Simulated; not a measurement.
# GeP₂H (quartet): correlated methods under varied settings at a displaced geometry (v1)

What do other methods and options give for GeP₂H (quartet) at this geometry, and how long do they take?

Program: an electronic-structure code, Gaussian basis. Level of theory: the settings change from run to run. These are calculated values, not measurements.

25 further runs of the same task are left out: 12 that didn't finish, 13 set aside as unsound or not needed. Runs told in other sessions of the task aren't counted.

## Step 1: What is computed

The geometry is a PBE0/def2-TZVP stationary point (not a proven minimum) with its atoms shifted at random (size 0.040 Å). No spin-orbit coupling is included. The filled d shell of Ge may be among the frozen orbitals whatever the setting's name suggests.

4 atoms, charge 0, spin multiplicity 4.

Atoms are counted from 1 here; the program's logs count them from 0.

Bond lengths: P1–Ge2 2.187 Å, P1–H4 1.394 Å, Ge2–P3 2.295 Å. Angles: Ge2–P1–H4 97.2°, P1–Ge2–P3 112.2°.

## Step 2: MP2 on UHF/cc-pVDZ

Contents of in.yaml:

```yaml
crystal:
  periodic: [false, false, false]
  atoms:
    - {symbol: P, position_ang: [-0.009906, -0.745655, 1.777475]}
    - {symbol: Ge, position_ang: [-0.010739, 0.571072, 0.031372]}
    - {symbol: P, position_ang: [0.037225, -0.601859, -1.940493]}
    - {symbol: H, position_ang: [-0.065552, 0.252910, 2.748556]}
basis:
  gaussian: {orbitals: cc-pVDZ, point_charges: [{charge: 0.50, position_ang: [3.967, 0.487, -0.692]}]}
magnetization: {spin_polarized: true, initial_magnetization: 3}
correlation: {method: mp2, electrons: outside_noble_gas}
accuracy: high
```

On the command line:

```
> dft run in.yaml --threads 1 --pin off --events-out ev --progress --plain --max-ram 2393MiB
```

Standard output:

```text
Functional definition: HF
  name "HF"
  cite "Fock, Z. Phys. 61, 126 (1930) doi:10.1007/BF01340294"
  parent pbe
  exchange = exact_x
  correlation = 0
1420 factors; integrals over basis functions are off by at most 4.4e-9 eV
mean field evaluation 1: about -75029.4779 eV, gradient 8.5e0 eV
mean field evaluation 2: about -75029.5057 eV, gradient 8.5e0 eV
mean field evaluation 4: about -75030.9143 eV, gradient 2.7e0 eV
mean field evaluation 8: about -75031.2126 eV, gradient 4.0e-1 eV
mean field evaluation 16: about -75031.2353 eV, gradient 2.3e-4 eV
mean field evaluation 32: about -75031.2351 eV, gradient 8.1e-2 eV
mean field evaluation 64: about -75030.5949 eV, gradient 1.0e0 eV
mean field -75031.23530887 eV, -2757.3470396031 hartree, gradient 8.4e-8 eV, S^2 4.165308; 9 other end points of the search recorded, 0 dependent functions left out
24 core orbitals not correlated: weight in the atoms' cores, before any rotation towards them, 0.999 or more for the frozen orbitals, at most 0.000 for the correlated occupied ones
reference -75031.23530887 eV, -2757.3470396031 hartree; 9, 6 occupied and 35, 38 virtual orbitals, 1420 factors
second order -6.65248420 eV of doubles, -0.00000000 eV of singles
Total energy: -75037.88779308 eV, -2757.5915138884 hartree
```

It took 8 s on 1 thread of Intel Xeon Platinum 8488C, shared host.

From the report: ⟨S²⟩ of the determinant 4.165 (pure quartet: 3.75).

## Step 3: CCSD on UHF/cc-pVDZ

Edit in.yaml of step 2 so:

```diff
@@ -8,5 +8,4 @@
 basis:
-  gaussian: {orbitals: cc-pVDZ, point_charges: [{charge: 0.50, position_ang: [3.967, 0.487, -0.692]}]}
+  gaussian: {orbitals: cc-pVDZ}
 magnetization: {spin_polarized: true, initial_magnetization: 3}
-correlation: {method: mp2, electrons: outside_noble_gas}
-accuracy: high
+correlation: {method: ccsd, electrons: valence}
```

The command is unchanged.

Standard output (excerpt; [...] marks lines left out):

```text
Functional definition: HF
  name "HF"
  cite "Fock, Z. Phys. 61, 126 (1930) doi:10.1007/BF01340294"
  parent pbe
[...]
758 factors; integrals over basis functions are off by at most 1.2e-3 eV
[...]
mean field -75031.18283841 eV, -2757.3451113492 hartree, gradient 4.8e-6 eV, S^2 4.164377; 23 other end points of the search recorded, 0 dependent functions left out
determinant -75031.18283841 eV, -2757.3451113492 hartree, with singles and doubles -75039.82614167 eV, -2757.6627468854 hartree
determinant -75030.90935162 eV, -2757.3350608950 hartree, with singles and doubles -75039.68286227 eV, -2757.6574814644 hartree
determinant -75030.67027988 eV, -2757.3262751705 hartree, with singles and doubles -75039.08525655 eV, -2757.6355198594 hartree
determinant -75030.22574201 eV, -2757.3099387051 hartree, with singles and doubles -75039.16166228 eV, -2757.6383277181 hartree
[...]
determinant -75031.18283841 eV, -2757.3451113492 hartree, with singles and doubles -75039.84076360 eV, -2757.6632842315 hartree
determinant -75030.90935162 eV, -2757.3350608950 hartree, with singles and doubles -75039.74082042 eV, -2757.6596113872 hartree
determinant -75030.21584690 eV, -2757.3095750666 hartree, with singles and doubles -75039.59505315 eV, -2757.6542545390 hartree
determinant -75030.87580354 eV, -2757.3338280258 hartree, with singles and doubles -75039.77206448 eV, -2757.6607595853 hartree
19 core orbitals not correlated: weight in the atoms' cores, before any rotation towards them, 1.000 or more for the frozen orbitals, at most 0.000 for the correlated occupied ones
reference -75031.18283841 eV, -2757.3451113492 hartree; 14, 11 occupied and 35, 38 virtual orbitals, 758 factors
second order -7.21114132 eV of doubles, -0.00000000 eV of singles
cycle   1  -8.65792914 eV  change   -3.9e-6 eV  update   4.9e-6
Total energy: -75039.84076755 eV, -2757.6632843764 hartree
```

Run time: 60 s. Hardware: 1 thread of Intel Xeon Platinum 8488C, shared host.

From the report: ⟨S²⟩ of the determinant 4.164 (pure quartet: 3.75); correlation -8.6579 eV; T1 0.041; largest double amplitude 0.12.

## Step 4: MP2 on UHF/cc-pVDZ

Edit in.yaml of step 3 so:

```diff
@@ -10,2 +10,3 @@
 magnetization: {spin_polarized: true, initial_magnetization: 3}
-correlation: {method: ccsd, electrons: valence}
+correlation: {method: mp2, electrons: valence}
+output: {forces: true}
```

Same command.

Standard output (excerpt; [...] marks lines left out):

```text
Functional definition: HF
  name "HF"
  cite "Fock, Z. Phys. 61, 126 (1930) doi:10.1007/BF01340294"
  parent pbe
[...]
758 factors; integrals over basis functions are off by at most 1.2e-3 eV
[...]
mean field -75031.18283841 eV, -2757.3451113492 hartree, gradient 4.8e-6 eV, S^2 4.164377; 9 other end points of the search recorded, 0 dependent functions left out
19 core orbitals not correlated: weight in the atoms' cores, before any rotation towards them, 1.000 or more for the frozen orbitals, at most 0.000 for the correlated occupied ones
reference -75031.18283841 eV, -2757.3451113492 hartree; 14, 11 occupied and 35, 38 virtual orbitals, 758 factors
second order -7.21114132 eV of doubles, -0.00000000 eV of singles
[...]
Total energy: -75038.39397973 eV, -2757.6101159048 hartree
Atom 0 at    -0.009906    -0.745655     1.777475 Å, force    -0.346877    -0.179730    -1.095403 eV/Å
Atom 1 at    -0.010739     0.571072     0.031372 Å, force    -0.387897    -0.353524     0.778505 eV/Å
Atom 2 at     0.037225    -0.601859    -1.940493 Å, force     0.306008    -0.089723    -0.250728 eV/Å
Atom 3 at    -0.065552     0.252910     2.748556 Å, force     0.428766     0.622977     0.567626 eV/Å
Dipole moment:     0.258857     0.302680    -0.097986 e Å
```

Wall time 9.5 s (1 thread of Intel Xeon Platinum 8488C, shared host).

From the report: ⟨S²⟩ of the determinant 4.164 (pure quartet: 3.75).

## Step 5: CCSD(T) on ROHF/def2-SVP

Edit in.yaml of step 4 so:

```diff
@@ -8,5 +8,5 @@
 basis:
-  gaussian: {orbitals: cc-pVDZ}
-magnetization: {spin_polarized: true, initial_magnetization: 3}
-correlation: {method: mp2, electrons: valence}
-output: {forces: true}
+  gaussian: {orbitals: def2-SVP}
+magnetization: {spin_polarized: false, initial_magnetization: 3}
+correlation: {method: ccsd_t, electrons: outside_noble_gas}
+scf: {lower_state_search: light}
```

Launched as before.

Standard output (excerpt; [...] marks lines left out):

```text
Functional definition: HF
  name "HF"
  cite "Fock, Z. Phys. 61, 126 (1930) doi:10.1007/BF01340294"
  parent pbe
[...]
686 factors; integrals over basis functions are off by at most 9.5e-4 eV
[...]
mean field -75018.35763133 eV, -2756.8737936823 hartree, gradient 4.9e-6 eV, S^2 3.750000; 9 other end points of the search recorded, 0 dependent functions left out
[...]
determinant -75018.35763133 eV, -2756.8737936823 hartree, with singles and doubles -75026.90341550 eV, -2757.1878454580 hartree
determinant -75018.10670136 eV, -2756.8645721761 hartree, with singles and doubles -75026.23325412 eV, -2757.1632174814 hartree
determinant -75018.08288904 eV, -2756.8636970895 hartree, with singles and doubles -75026.78654249 eV, -2757.1835504540 hartree
determinant -75016.11073073 eV, -2756.7912216080 hartree, with singles and doubles -75024.68407026 eV, -2757.1062860248 hartree
determinant -75015.82371972 eV, -2756.7806741481 hartree, with singles and doubles -75024.48278956 eV, -2757.0988890954 hartree
determinant -75018.35763133 eV, -2756.8737936823 hartree, with singles and doubles -75026.91760685 eV, -2757.1883669804 hartree
determinant -75018.08288904 eV, -2756.8636970895 hartree, with singles and doubles -75026.89882753 eV, -2757.1876768531 hartree
24 core orbitals not correlated: weight in the atoms' cores, before any rotation towards them, 1.000 or more for the frozen orbitals, at most 0.000 for the correlated occupied ones
reference -75018.35763133 eV, -2756.8737936823 hartree; 9, 6 occupied and 40, 43 virtual orbitals, 686 factors
second order -7.26594171 eV of doubles, -0.12286080 eV of singles
cycle   1  -8.55997425 eV  change    1.3e-6 eV  update   3.6e-6
perturbative correction -0.43924838 eV, -0.0161420802 hartree
Total energy: -75027.35685396 eV, -2757.2045090142 hartree
```

Run time: 38 s. Hardware: 1 thread of Intel Xeon Platinum 8488C, shared host.

From the report: correlation -8.9992 eV; T1 0.047; largest double amplitude 0.14.

## Step 6: BCCD(T) on UHF/cc-pVDZ

Contents of in.yaml:

```yaml
crystal:
  periodic: [false, false, false]
  atoms:
    - {symbol: P, position_ang: [-0.009906, -0.745655, 1.777475]}
    - {symbol: Ge, position_ang: [-0.010739, 0.571072, 0.031372]}
    - {symbol: P, position_ang: [0.037225, -0.601859, -1.940493]}
    - {symbol: H, position_ang: [-0.065552, 0.252910, 2.748556]}
basis:
  gaussian: {orbitals: cc-pVDZ}
magnetization: {spin_polarized: true, initial_magnetization: 3}
correlation: {method: bccd_t, electrons: outside_noble_gas}
output: {forces: true}
```

Same command.

Standard output (excerpt; [...] marks lines left out):

```text
Functional definition: HF
  name "HF"
  cite "Fock, Z. Phys. 61, 126 (1930) doi:10.1007/BF01340294"
  parent pbe
[...]
758 factors; integrals over basis functions are off by at most 1.2e-3 eV
[...]
mean field -75031.18283841 eV, -2757.3451113492 hartree, gradient 4.8e-6 eV, S^2 4.164377; 23 other end points of the search recorded, 0 dependent functions left out
determinant -75031.18283841 eV, -2757.3451113492 hartree, with singles and doubles -75039.32920072 eV, -2757.6444846423 hartree
determinant -75030.90935162 eV, -2757.3350608950 hartree, with singles and doubles -75039.18444788 eV, -2757.6391650734 hartree
determinant -75030.67027988 eV, -2757.3262751705 hartree, with singles and doubles -75038.58948521 eV, -2757.6173005987 hartree
determinant -75030.22574201 eV, -2757.3099387051 hartree, with singles and doubles -75038.66250877 eV, -2757.6199841652 hartree
[...]
reference -75031.18283841 eV, -2757.3451113492 hartree; 9, 6 occupied and 35, 38 virtual orbitals, 758 factors
second order -6.69000894 eV of doubles, -0.00000000 eV of singles
cycle   1  -8.13595665 eV  change    2.6e-2 eV  update   3.4e-2
[...]
cycle  35  -8.12789719 eV  change    1.7e-8 eV  update   3.4e-8
perturbative correction -0.43802957 eV, -0.0160972898 hartree
[...]
the multipliers restart with 30 DIIS vectors
Total energy: -75039.74876517 eV, -2757.6599033513 hartree
Atom 0 at    -0.009906    -0.745655     1.777475 Å, force     0.029790    -1.067201    -0.217984 eV/Å
Atom 1 at    -0.010739     0.571072     0.031372 Å, force    -0.027062     0.776992     0.210516 eV/Å
Atom 2 at     0.037225    -0.601859    -1.940493 Å, force     0.023098    -0.401879    -0.614076 eV/Å
Atom 3 at    -0.065552     0.252910     2.748556 Å, force    -0.025826     0.692089     0.621545 eV/Å
Dipole moment:    -0.004178     0.214317    -0.016314 e Å
```

Run time: 1.8 min. Hardware: 1 thread of Intel Xeon Platinum 8488C, shared host; peak memory 0.4 GiB.

From the report: ⟨S²⟩ of the determinant 4.164 (pure quartet: 3.75); correlation -8.5659 eV; largest double amplitude 0.12.

## Step 7: BCCD on ROHF/cc-pVDZ

Edit in.yaml of step 6 so:

```diff
@@ -8,5 +8,4 @@
 basis:
-  gaussian: {orbitals: cc-pVDZ}
-magnetization: {spin_polarized: true, initial_magnetization: 3}
-correlation: {method: bccd_t, electrons: outside_noble_gas}
-output: {forces: true}
+  gaussian: {orbitals: cc-pVDZ, fitting: {mean_field: def2-universal-jkfit}}
+magnetization: {spin_polarized: false, initial_magnetization: 3}
+correlation: {method: bccd, electrons: outside_noble_gas}
```

The command is unchanged.

Standard output (excerpt; [...] marks lines left out):

```text
Functional definition: HF
  name "HF"
  cite "Fock, Z. Phys. 61, 126 (1930) doi:10.1007/BF01340294"
  parent pbe
[...]
540 factors; integrals over basis functions are off by at most 3.7e-1 eV
[...]
mean field -75030.67995232 eV, -2757.3266306264 hartree, gradient 1.2e-6 eV, S^2 3.750000; 8 other end points of the search recorded, 0 dependent functions left out
[...]
determinant -75030.67995232 eV, -2757.3266306264 hartree, with singles and doubles -75039.29986023 eV, -2757.6434063992 hartree
determinant -75030.41997778 eV, -2757.3170767383 hartree, with singles and doubles -75038.64296148 eV, -2757.6192658153 hartree
determinant -75030.40307482 eV, -2757.3164555657 hartree, with singles and doubles -75039.17502770 eV, -2757.6388188884 hartree
determinant -75028.48351775 eV, -2757.2459131446 hartree, with singles and doubles -75037.14524135 eV, -2757.5642256157 hartree
determinant -75030.67995232 eV, -2757.3266306264 hartree, with singles and doubles -75039.31407882 eV, -2757.6439289228 hartree
determinant -75030.40307482 eV, -2757.3164555657 hartree, with singles and doubles -75039.29425518 eV, -2757.6432004172 hartree
24 core orbitals not correlated: weight in the atoms' cores, before any rotation towards them, 0.999 or more for the frozen orbitals, at most 0.000 for the correlated occupied ones
reference -75030.67995232 eV, -2757.3266306264 hartree; 9, 6 occupied and 35, 38 virtual orbitals, 540 factors
second order -7.33313247 eV of doubles, -0.12487025 eV of singles
cycle   1  -8.61746748 eV  change    1.7e-2 eV  update   3.6e-2
[...]
cycle  16  -8.62697471 eV  change   -6.8e-6 eV  update   1.3e-5
Total energy: -75039.30692704 eV, -2757.6436660996 hartree
```

Run time: 30 s. Hardware: 1 thread of Intel Xeon Platinum 8488C, shared host.

From the report: correlation -8.6270 eV; largest double amplitude 0.12.

## Step 8: The runs in one table

```tsv
level	correlated	functions	energy (eV)	time
MP2 on UHF/cc-pVDZ (beside a point charge)	outside noble gas	68	-75037.8878	8 s
CCSD on UHF/cc-pVDZ	valence	68	-75039.8408	60 s
MP2 on UHF/cc-pVDZ	valence	68	-75038.3940	9.5 s
CCSD(T) on ROHF/def2-SVP	outside noble gas	73	-75027.3569	38 s
BCCD(T) on UHF/cc-pVDZ	outside noble gas	68	-75039.7488	1.8 min
BCCD on ROHF/cc-pVDZ	outside noble gas	68	-75039.3069	30 s
```

## Step 9: What came out

```
quantity                                            value
    runs                                                6
quickest  MP2 on UHF/cc-pVDZ (beside a point charge), 8 s
 slowest                  BCCD(T) on UHF/cc-pVDZ, 1.8 min
```

Total energies in different bases, with other cores or another treatment of relativity can't be set against each other. «valence» and «outside noble gas» are the program's key words; the logs give how many orbitals each freezes, and for Ga to Kr the 3d shell needn't follow the word's plain sense. BCCD(T) on UHF/cc-pVDZ took 13 times as long as MP2 on UHF/cc-pVDZ (beside a point charge); the jobs differ in more than the method.
